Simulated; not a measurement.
# C₂HBFN: single points with varied inputs

How do the results and run time of C₂HBFN respond when the settings are drawn wide?

The runs use an electronic-structure code, Gaussian basis; the settings change from run to run.

### 1 The geometry

The geometry comes from an earlier relaxation with PBE0-D4 in a triple-zeta def2 set; it is a stationary point.

6 atoms, charge 0, spin multiplicity 1.

Atoms are counted from 1 here; the program's logs count them from 0.

Bond lengths: F1–B2 1.269 Å, B2–C3 1.392 Å, C3–C4 1.409 Å, C3–H6 1.086 Å, C4–N5 1.155 Å. Angles: F1–B2–C3 178.5°, B2–C3–C4 122.3°, B2–C3–H6 119.2°, C4–C3–H6 118.5°, C3–C4–N5 179.9°.

### 2 BHLYP/aug-cc-pVDZ

Set apart from the defaults: finite nuclei, the search for lower states set to off.

in.yaml reads:

```yaml
crystal:
  periodic: [false, false, false]
  atoms:
    - {symbol: F, position_ang: [2.361739, -0.550979, 0.482682]}
    - {symbol: B, position_ang: [1.160698, -0.155387, 0.378033]}
    - {symbol: C, position_ang: [-0.152359, 0.299892, 0.291211]}
    - {symbol: C, position_ang: [-1.045021, -0.157943, -0.697922]}
    - {symbol: N, position_ang: [-1.775819, -0.533816, -1.508951]}
    - {symbol: H, position_ang: [-0.507137, 1.034233, 1.008748]}
basis:
  gaussian: {orbitals: aug-cc-pVDZ, nuclear_model: gaussian}
hamiltonian: {xc: {name: BHLYP}}
scf: {lower_state_search: off}
output: {forces: true}
```

Launch:

```
$ dft run in.yaml --threads 2 --pin off --events-out ev --progress --plain --max-ram 4352MiB
```

Output, shortened:

```text
Functional definition: BHLYP
  name "BHLYP"
  cite "Becke, J. Chem. Phys. 98, 1372 (1993) doi:10.1063/1.464304"
  cite "Becke, Phys. Rev. A 38, 3098 (1988) doi:10.1103/PhysRevA.38.3098"
  cite "Lee, Yang & Parr, Phys. Rev. B 37, 785 (1988) doi:10.1103/PhysRevB.37.785"
[...]
1231 factors; integrals over basis functions are off by at most 5.5e-4 eV
[...]
mean field -6969.78733644 eV, -256.1349603227 hartree, gradient 9.4e-6 eV, S^2 0.000000; 0 other end points of the search recorded, 0 dependent functions left out
[...]
reference -6969.78752596 eV, -256.1349672875 hartree; 17, 17 occupied and 107, 107 virtual orbitals, 1231 factors
Total energy: -6969.78752596 eV, -256.1349672875 hartree
Atom 0 at     2.361739    -0.550979     0.482682 Å, force     0.321855    -0.102338     0.032560 eV/Å
Atom 1 at     1.160698    -0.155387     0.378033 Å, force    -0.503880     0.167642    -0.041992 eV/Å
Atom 2 at    -0.152359     0.299892     0.291211 Å, force     0.353768     0.087800     0.278472 eV/Å
Atom 3 at    -1.045021    -0.157943    -0.697922 Å, force    -0.434824    -0.217119    -0.474526 eV/Å
Atom 4 at    -1.775819    -0.533816    -1.508951 Å, force     0.238615     0.126337     0.269117 eV/Å
Atom 5 at    -0.507137     1.034233     1.008748 Å, force     0.024466    -0.062321    -0.063632 eV/Å
Dipole moment:     0.811435     0.220946     0.662484 e Å
Checks for a lower state left out: stability, starts, cluster_reference, orbital_swaps, neighbouring_geometries, increment
```

Run time: 2.3 s. Hardware: 2 threads of Arm Neoverse V1, shared host; peak memory 0.36 GiB.

Largest force 0.679 eV/Å, dipole 5.14 D.

### 3 wB97M-V/def2-TZVP

Set apart from the defaults: charge -1, multiplicity 2.

in.yaml, as its differences from that of step 2:

```diff
@@ -10,5 +10,6 @@
 basis:
-  gaussian: {orbitals: aug-cc-pVDZ, nuclear_model: gaussian}
-hamiltonian: {xc: {name: BHLYP}}
-scf: {lower_state_search: off}
+  gaussian: {orbitals: def2-TZVP}
+total_charge: -1
+magnetization: {spin_polarized: true, initial_magnetization: 1}
+hamiltonian: {xc: {name: wB97M-V}}
 output: {forces: true}
```

The command is unchanged.

Output, shortened:

```text
Functional definition: wB97M-V
  name "wB97M-V"
  cite "Mardirossian & Head-Gordon, J. Chem. Phys. 144, 214110 (2016) doi:10.1063/1.4952647"
  cite "Becke, J. Chem. Phys. 107, 8554 (1997) doi:10.1063/1.475007"
  cite "Vydrov & Van Voorhis, J. Chem. Phys. 133, 244103 (2010) doi:10.1063/1.3521275"
  # Of w^i u^j: cxij and so on, Table III.
[...]
  gx(w, u) = 1 - cx + cx01*u + cx10*w
  gss(w, u) = css00 + css04*u^4 + css10*w + css20*w^2 + css43*w^4*u^3
  gos(w, u) = cos00 + cos10*w + (cos20 + cos21*u)*w^2 + (cos60 + cos61*u)*w^6
[...]
      + integral(e_c_pw_mod_opposite_spin*gos(b97_w_opposite, b97_u_opposite)) + vv10(b, c)
884 factors; their error is unknown
202 factors; integrals over basis functions are off by at most 1.2e-5 eV
[...]
mean field -6972.93829683 eV, -256.2507559813 hartree, gradient 2.9e-6 eV, S^2 0.753898; 4 other end points of the search recorded, 0 dependent functions left out
[...]
reference -6972.93833925 eV, -256.2507575403 hartree; 18, 17 occupied and 143, 144 virtual orbitals, 884 factors
Total energy: -6972.93833925 eV, -256.2507575403 hartree
Atom 0 at     2.361739    -0.550979     0.482682 Å, force     3.969410    -1.281391     0.377472 eV/Å
Atom 1 at     1.160698    -0.155387     0.378033 Å, force    -1.739622     0.349652    -0.422324 eV/Å
Atom 2 at    -0.152359     0.299892     0.291211 Å, force    -0.895173     0.566195     0.250856 eV/Å
Atom 3 at    -1.045021    -0.157943    -0.697922 Å, force     0.099634     0.385335     0.515656 eV/Å
Atom 4 at    -1.775819    -0.533816    -1.508951 Å, force    -0.633157    -0.321526    -0.697746 eV/Å
Atom 5 at    -0.507137     1.034233     1.008748 Å, force    -0.801094     0.301735    -0.023914 eV/Å
Dipole moment:     0.562131     0.082000     0.372798 e Å
```

Wall time 44 s (2 threads of Arm Neoverse V1, shared host); peak memory 0.64 GiB.

Largest force 4.188 eV/Å, ⟨S²⟩ 0.754.

### 4 wB97M-V/aug-cc-pVDZ

Set apart from the defaults: charge -1, multiplicity 2, restricted open-shell orbitals, high accuracy.

in.yaml, as its differences from that of step 3:

```diff
@@ -10,6 +10,7 @@
 basis:
-  gaussian: {orbitals: def2-TZVP}
+  gaussian: {orbitals: aug-cc-pVDZ}
 total_charge: -1
-magnetization: {spin_polarized: true, initial_magnetization: 1}
+magnetization: {spin_polarized: false, initial_magnetization: 1}
 hamiltonian: {xc: {name: wB97M-V}}
+accuracy: high
 output: {forces: true}
```

Same command.

Output, shortened:

```text
Functional definition: wB97M-V
  name "wB97M-V"
  cite "Mardirossian & Head-Gordon, J. Chem. Phys. 144, 214110 (2016) doi:10.1063/1.4952647"
  cite "Becke, J. Chem. Phys. 107, 8554 (1997) doi:10.1063/1.475007"
  cite "Vydrov & Van Voorhis, J. Chem. Phys. 133, 244103 (2010) doi:10.1063/1.3521275"
  # Of w^i u^j: cxij and so on, Table III.
[...]
  gx(w, u) = 1 - cx + cx01*u + cx10*w
  gss(w, u) = css00 + css04*u^4 + css10*w + css20*w^2 + css43*w^4*u^3
  gos(w, u) = cos00 + cos10*w + (cos20 + cos21*u)*w^2 + (cos60 + cos61*u)*w^6
[...]
      + integral(e_c_pw_mod_opposite_spin*gos(b97_w_opposite, b97_u_opposite)) + vv10(b, c)
2309 factors; integrals over basis functions are off by at most 2.9e-9 eV
520 factors; integrals over basis functions are off by at most 1.5e-9 eV
[...]
mean field -6971.06452819 eV, -256.1818962536 hartree, gradient 4.7e-8 eV, S^2 0.750000; 6 other end points of the search recorded, 0 dependent functions left out
[...]
reference -6971.06452871 eV, -256.1818962727 hartree; 18, 17 occupied and 106, 107 virtual orbitals, 2309 factors
Total energy: -6971.06452871 eV, -256.1818962727 hartree
Atom 0 at     2.361739    -0.550979     0.482682 Å, force     2.708008     0.007663     1.326400 eV/Å
Atom 1 at     1.160698    -0.155387     0.378033 Å, force    -1.694683    -1.241064    -2.328545 eV/Å
Atom 2 at    -0.152359     0.299892     0.291211 Å, force    -0.148593     0.791969     0.887620 eV/Å
Atom 3 at    -1.045021    -0.157943    -0.697922 Å, force     0.847526     0.330077     0.812451 eV/Å
Atom 4 at    -1.775819    -0.533816    -1.508951 Å, force    -1.137234    -0.433278    -1.078366 eV/Å
Atom 5 at    -0.507137     1.034233     1.008748 Å, force    -0.575025     0.544632     0.380440 eV/Å
Dipole moment:     0.101705     0.280716     0.389695 e Å
```

Run time: 7 min. Hardware: 2 threads of Arm Neoverse V1, shared host; peak memory 1.2 GiB.

Largest force 3.136 eV/Å.

### 5 B97/cc-pVTZ-DK

Set apart from the defaults: finite nuclei.

in.yaml, as its differences from that of step 4:

```diff
@@ -10,7 +10,4 @@
 basis:
-  gaussian: {orbitals: aug-cc-pVDZ}
-total_charge: -1
-magnetization: {spin_polarized: false, initial_magnetization: 1}
-hamiltonian: {xc: {name: wB97M-V}}
-accuracy: high
+  gaussian: {orbitals: cc-pVTZ-DK, nuclear_model: gaussian}
+hamiltonian: {xc: {name: B97}}
 output: {forces: true}
```

The command is unchanged.

Output, shortened:

```text
Functional definition: B97
  name "B97"
  cite "Becke, J. Chem. Phys. 107, 8554 (1997) doi:10.1063/1.475007"
[...]
      + integral(e_c_pw_opposite_spin*poly(b97_u_opposite, cos0, cos1, cos2))
927 factors; their error is unknown
[...]
mean field -6976.94823483 eV, -256.3981184847 hartree, gradient 1.8e-5 eV, S^2 0.000000; 0 other end points of the search recorded, 0 dependent functions left out
[...]
reference -6976.94825538 eV, -256.3981192400 hartree; 17, 17 occupied and 147, 147 virtual orbitals, 927 factors
Total energy: -6976.94825538 eV, -256.3981192400 hartree
Relativity: scalar
Atom 0 at     2.361739    -0.550979     0.482682 Å, force     0.275954    -0.093035     0.021501 eV/Å
Atom 1 at     1.160698    -0.155387     0.378033 Å, force    -0.081571     0.038307     0.006669 eV/Å
Atom 2 at    -0.152359     0.299892     0.291211 Å, force     0.001841     0.119175     0.145321 eV/Å
Atom 3 at    -1.045021    -0.157943    -0.697922 Å, force     0.135017     0.088449     0.172996 eV/Å
Atom 4 at    -1.775819    -0.533816    -1.508951 Å, force    -0.319966    -0.163406    -0.353749 eV/Å
Atom 5 at    -0.507137     1.034233     1.008748 Å, force    -0.011275     0.010509     0.007263 eV/Å
Dipole moment:     0.798444     0.207473     0.639834 e Å
```

Run time: 4.8 s. Hardware: 2 threads of Arm Neoverse V1, shared host; peak memory 0.36 GiB.

Largest force 0.504 eV/Å, dipole 5.01 D.

### 6 r2SCANh/def2-TZVPP

This run has a point charge of 2.00 e beside it.

in.yaml, as its differences from that of step 5:

```diff
@@ -10,4 +10,4 @@
 basis:
-  gaussian: {orbitals: cc-pVTZ-DK, nuclear_model: gaussian}
-hamiltonian: {xc: {name: B97}}
+  gaussian: {orbitals: def2-TZVPP, point_charges: [{charge: 2.00, position_ang: [5.365, -0.226, -0.205]}]}
+hamiltonian: {xc: {name: r2SCANh}}
 output: {forces: true}
```

Same command.

Output, shortened:

```text
Functional definition: r2SCANh
  name "r2SCANh"
  cite "Bursch, Neugebauer, Ehlert & Grimme, J. Chem. Phys. 156, 134105 (2022) doi:10.1063/5.0086040"
  cite "Furness, Kaplan, Ning, Perdew & Sun, J. Phys. Chem. Lett. 11, 8208 (2020) doi:10.1021/acs.jpclett.0c02405"
  cite "Furness, Kaplan, Ning, Perdew & Sun, J. Phys. Chem. Lett. 11, 9248 (2020) doi:10.1021/acs.jpclett.0c03077"
  parent r2scan
[...]
899 factors; their error is unknown
[...]
mean field -6971.10009947 eV, -256.1832034743 hartree, gradient 2.5e-5 eV, S^2 0.000000; 0 other end points of the search recorded, 0 dependent functions left out
[...]
reference -6971.10010974 eV, -256.1832038517 hartree; 17, 17 occupied and 152, 152 virtual orbitals, 899 factors
Total energy: -6971.10010974 eV, -256.1832038517 hartree
Atom 0 at     2.361739    -0.550979     0.482682 Å, force     2.594231    -0.621434     0.051942 eV/Å
Atom 1 at     1.160698    -0.155387     0.378033 Å, force    -2.966128     0.878622    -0.114179 eV/Å
Atom 2 at    -0.152359     0.299892     0.291211 Å, force     0.668882    -0.167700     0.078842 eV/Å
Atom 3 at    -1.045021    -0.157943    -0.697922 Å, force    -0.150592    -0.078691    -0.180783 eV/Å
Atom 4 at    -1.775819    -0.533816    -1.508951 Å, force     0.144379     0.029010     0.074381 eV/Å
Atom 5 at    -0.507137     1.034233     1.008748 Å, force    -0.012523     0.028283     0.044175 eV/Å
Dipole moment:     0.162849     0.235533     0.557756 e Å
```

It took 4.1 s on 2 threads of Arm Neoverse V1, shared host; peak memory 0.36 GiB.

Largest force 3.096 eV/Å, dipole 3.01 D.

### 7 PBE/cc-pVDZ

Set apart from the defaults: density fitting with def2-universal-jkfit.

in.yaml, as its differences from that of step 6:

```diff
@@ -10,4 +10,3 @@
 basis:
-  gaussian: {orbitals: def2-TZVPP, point_charges: [{charge: 2.00, position_ang: [5.365, -0.226, -0.205]}]}
-hamiltonian: {xc: {name: r2SCANh}}
-output: {forces: true}
+  gaussian: {orbitals: cc-pVDZ, fitting: {mean_field: def2-universal-jkfit}}
+hamiltonian: {xc: {name: PBE}}
```

Launched as before.

Output:

```text
Functional definition: PBE
  name "PBE"
  cite "Perdew, Burke & Ernzerhof, Phys. Rev. Lett. 77, 3865 (1996) doi:10.1103/PhysRevLett.77.3865"
  parent pbe
  parameter kappa = 0.804
  parameter beta = 0.06672455060314922
  exchange = pbe_x(kappa = kappa, mu = beta*pi^2/3)
  correlation = pbe_c(beta = beta)
397 factors; integrals over basis functions are off by at most 2.3e-1 eV
mean field evaluation 1: about -6955.8143 eV, gradient 5.9e1 eV
mean field evaluation 2: about -6858.8382 eV, gradient 1.5e2 eV
mean field evaluation 4: about -6964.1519 eV, gradient 1.3e1 eV
mean field evaluation 8: about -6964.7929 eV, gradient 5.1e-1 eV
mean field evaluation 16: about -6964.7925 eV, gradient 3.8e-5 eV
mean field -6964.79245160 eV, -255.9514016904 hartree, gradient 3.8e-5 eV, S^2 0.000000; 0 other end points of the search recorded, 0 dependent functions left out
reference -6964.79247850 eV, -255.9514026790 hartree; 17, 17 occupied and 58, 58 virtual orbitals, 397 factors
Total energy: -6964.79247850 eV, -255.9514026790 hartree
```

It took 0.6 s on 2 threads of Arm Neoverse V1, shared host; peak memory 0.36 GiB.

### 8 CAM-B3LYP/pcseg-2

Options: atoms shaken by 0.15 Å, a point charge of -1.00 e beside it, the search for lower states set to off.

in.yaml reads:

```yaml
crystal:
  periodic: [false, false, false]
  atoms:
    - {symbol: F, position_ang: [2.260970, -0.615694, 0.450574]}
    - {symbol: B, position_ang: [1.079687, -0.295911, 0.595699]}
    - {symbol: C, position_ang: [-0.195052, 0.477996, 0.226100]}
    - {symbol: C, position_ang: [-1.015579, -0.074399, -0.714693]}
    - {symbol: N, position_ang: [-1.684326, -0.338905, -1.601574]}
    - {symbol: H, position_ang: [-0.559648, 1.060688, 1.221330]}
basis:
  gaussian: {orbitals: pcseg-2, point_charges: [{charge: -1.00, position_ang: [5.322, 0.774, -0.608]}]}
hamiltonian: {xc: {name: CAM-B3LYP}}
scf: {lower_state_search: off}
```

Launched as before.

Output, shortened:

```text
Functional definition: CAM-B3LYP
  name "CAM-B3LYP"
  cite "Yanai, Tew & Handy, Chem. Phys. Lett. 393, 51 (2004) doi:10.1016/j.cplett.2004.06.011"
  cite "Iikura, Tsuneda, Yanai & Hirao, J. Chem. Phys. 115, 3540 (2001) doi:10.1063/1.1383587"
  cite "Becke, Phys. Rev. A 38, 3098 (1988) doi:10.1103/PhysRevA.38.3098"
  cite "Lee, Yang & Parr, Phys. Rev. B 37, 785 (1988) doi:10.1103/PhysRevB.37.785"
  cite "Vosko, Wilk & Nusair, Can. J. Phys. 58, 1200 (1980) doi:10.1139/p80-159"
[...]
  # Exact exchange under (alpha + beta erf(omega r))/r, Becke's under what is left of 1/r.
[...]
857 factors; their error is unknown
212 factors; integrals over basis functions are off by at most 1.6e-5 eV
[...]
mean field -6971.82032652 eV, -256.2096713299 hartree, gradient 4.1e-6 eV, S^2 0.000000; 0 other end points of the search recorded, 0 dependent functions left out
reference -6971.82044702 eV, -256.2096757584 hartree; 17, 17 occupied and 147, 147 virtual orbitals, 857 factors
Total energy: -6971.82044702 eV, -256.2096757584 hartree
Checks for a lower state left out: stability, starts, cluster_reference, orbital_swaps, neighbouring_geometries, increment
```

Wall time 1.5 s (2 threads of Arm Neoverse V1, shared host); peak memory 0.36 GiB.

### 9 revPBE/cc-pVTZ-DK

This run has coordinates scaled by 1.12, a grid of angular degree 23, D3(BJ) with three-body dispersion.

in.yaml reads:

```yaml
crystal:
  periodic: [false, false, false]
  atoms:
    - {symbol: F, position_ang: [2.645147, -0.617096, 0.540604]}
    - {symbol: B, position_ang: [1.299981, -0.174033, 0.423397]}
    - {symbol: C, position_ang: [-0.170642, 0.335879, 0.326156]}
    - {symbol: C, position_ang: [-1.170424, -0.176897, -0.781673]}
    - {symbol: N, position_ang: [-1.988917, -0.597874, -1.690026]}
    - {symbol: H, position_ang: [-0.567993, 1.158341, 1.129798]}
basis:
  gaussian: {orbitals: cc-pVTZ-DK, final_grid: {core_spheres: 8, valence_spheres: 7, degree: 23}}
hamiltonian: {xc: {name: revPBE}, dispersion: d3bjatm}
```

Same command.

Output:

```text
Functional definition: revPBE
  name "revPBE"
  cite "Zhang & Yang, Phys. Rev. Lett. 80, 890 (1998) doi:10.1103/PhysRevLett.80.890"
  cite "Perdew, Burke & Ernzerhof, Phys. Rev. Lett. 77, 3865 (1996) doi:10.1103/PhysRevLett.77.3865"
  parameter kappa = 1.245
  parameter beta = 0.06672455060314922
  exchange = pbe_x(kappa = kappa, mu = beta*pi^2/3)
  correlation = pbe_c(beta = beta)
927 factors; their error is unknown
mean field evaluation 1: about -6966.2544 eV, gradient 6.2e1 eV
mean field evaluation 2: about -6832.8259 eV, gradient 1.7e2 eV
mean field evaluation 4: about -6974.5135 eV, gradient 1.5e1 eV
mean field evaluation 8: about -6975.3016 eV, gradient 4.9e-1 eV
mean field evaluation 16: about -6975.2762 eV, gradient 1.3e-4 eV
mean field -6975.27617597 eV, -256.3366714547 hartree, gradient 4.2e-5 eV, S^2 0.000000; 0 other end points of the search recorded, 0 dependent functions left out
reference -6975.27621208 eV, -256.3366727820 hartree; 17, 17 occupied and 147, 147 virtual orbitals, 927 factors
Total energy: -6975.52676259 eV, -256.3458803433 hartree
Relativity: scalar
```

Wall time 0.95 s (2 threads of Arm Neoverse V1, shared host); peak memory 0.36 GiB.

### 10 B3LYP5/cc-pVDZ

This run has a point charge of -1.00 e beside it, the search for lower states set to full.

in.yaml reads:

```yaml
crystal:
  periodic: [false, false, false]
  atoms:
    - {symbol: F, position_ang: [2.361739, -0.550979, 0.482682]}
    - {symbol: B, position_ang: [1.160698, -0.155387, 0.378033]}
    - {symbol: C, position_ang: [-0.152359, 0.299892, 0.291211]}
    - {symbol: C, position_ang: [-1.045021, -0.157943, -0.697922]}
    - {symbol: N, position_ang: [-1.775819, -0.533816, -1.508951]}
    - {symbol: H, position_ang: [-0.507137, 1.034233, 1.008748]}
basis:
  gaussian: {orbitals: cc-pVDZ, point_charges: [{charge: -1.00, position_ang: [5.931, -0.845, 0.225]}]}
hamiltonian: {xc: {name: B3LYP5}}
scf: {lower_state_search: full}
```

Same command.

Output, shortened:

```text
Functional definition: B3LYP5
  name "B3LYP5"
  cite "Stephens, Devlin, Chabalowski & Frisch, J. Phys. Chem. 98, 11623 (1994) doi:10.1021/j100096a001"
  cite "Becke, Phys. Rev. A 38, 3098 (1988) doi:10.1103/PhysRevA.38.3098"
  cite "Lee, Yang & Parr, Phys. Rev. B 37, 785 (1988) doi:10.1103/PhysRevB.37.785"
  cite "Vosko, Wilk & Nusair, Can. J. Phys. 58, 1200 (1980) doi:10.1139/p80-159"
[...]
906 factors; their error is unknown
[...]
mean field -6969.74132150 eV, -256.1332693049 hartree, gradient 8.1e-5 eV, S^2 0.000000; 0 other end points of the search recorded, 0 dependent functions left out
reference -6969.74151423 eV, -256.1332763877 hartree; 17, 17 occupied and 58, 58 virtual orbitals, 906 factors
Total energy: -6969.74151423 eV, -256.1332763877 hartree
```

Wall time 0.85 s (2 threads of Arm Neoverse V1, shared host); peak memory 0.36 GiB.

### 11 All runs side by side

| level | charge | multiplicity | geometry | functions | energy (eV) | time |
| --- | --- | --- | --- | --- | --- | --- |
| BHLYP/aug-cc-pVDZ | 0 | 1 | relaxed | 124 | -6969.788 | 2.3 s |
| wB97M-V/def2-TZVP | -1 | 2 | relaxed | 161 | -6972.938 | 44 s |
| wB97M-V/aug-cc-pVDZ | -1 | 2 | relaxed | 124 | -6971.065 | 7 min |
| B97/cc-pVTZ-DK | 0 | 1 | relaxed | 164 | -6976.948 | 4.8 s |
| r2SCANh/def2-TZVPP | 0 | 1 | relaxed, point charge | 169 | -6971.100 | 4.1 s |
| PBE/cc-pVDZ | 0 | 1 | relaxed | 75 | -6964.792 | 0.6 s |
| CAM-B3LYP/pcseg-2 | 0 | 1 | shaken, point charge | 164 | -6971.820 | 1.5 s |
| revPBE/cc-pVTZ-DK | 0 | 1 | scaled | 164 | -6975.527 | 0.95 s |
| B3LYP5/cc-pVDZ | 0 | 1 | relaxed, point charge | 75 | -6969.742 | 0.85 s |

### 12 Results

```
                                         quantity                       value
                                             runs                           9
                                         quickest          PBE/cc-pVDZ, 0.6 s
                                          slowest  wB97M-V/aug-cc-pVDZ, 7 min
spread of total energies, same state and geometry                     12.2 eV
                  dipole, same state and geometry              5.01 to 5.14 D
```

What this shows: Run time spans a factor of 698, from PBE/cc-pVDZ to wB97M-V/aug-cc-pVDZ. The jobs differ in tasks and options as well as level. Total energies at one charge and spin differ by 12 eV between levels, so only differences within one level mean anything. At the PBE0-D4/def2-TZVP geometry and in the same state, runs without warnings or point charges leave forces up to 0.68 eV/Å (BHLYP/aug-cc-pVDZ).
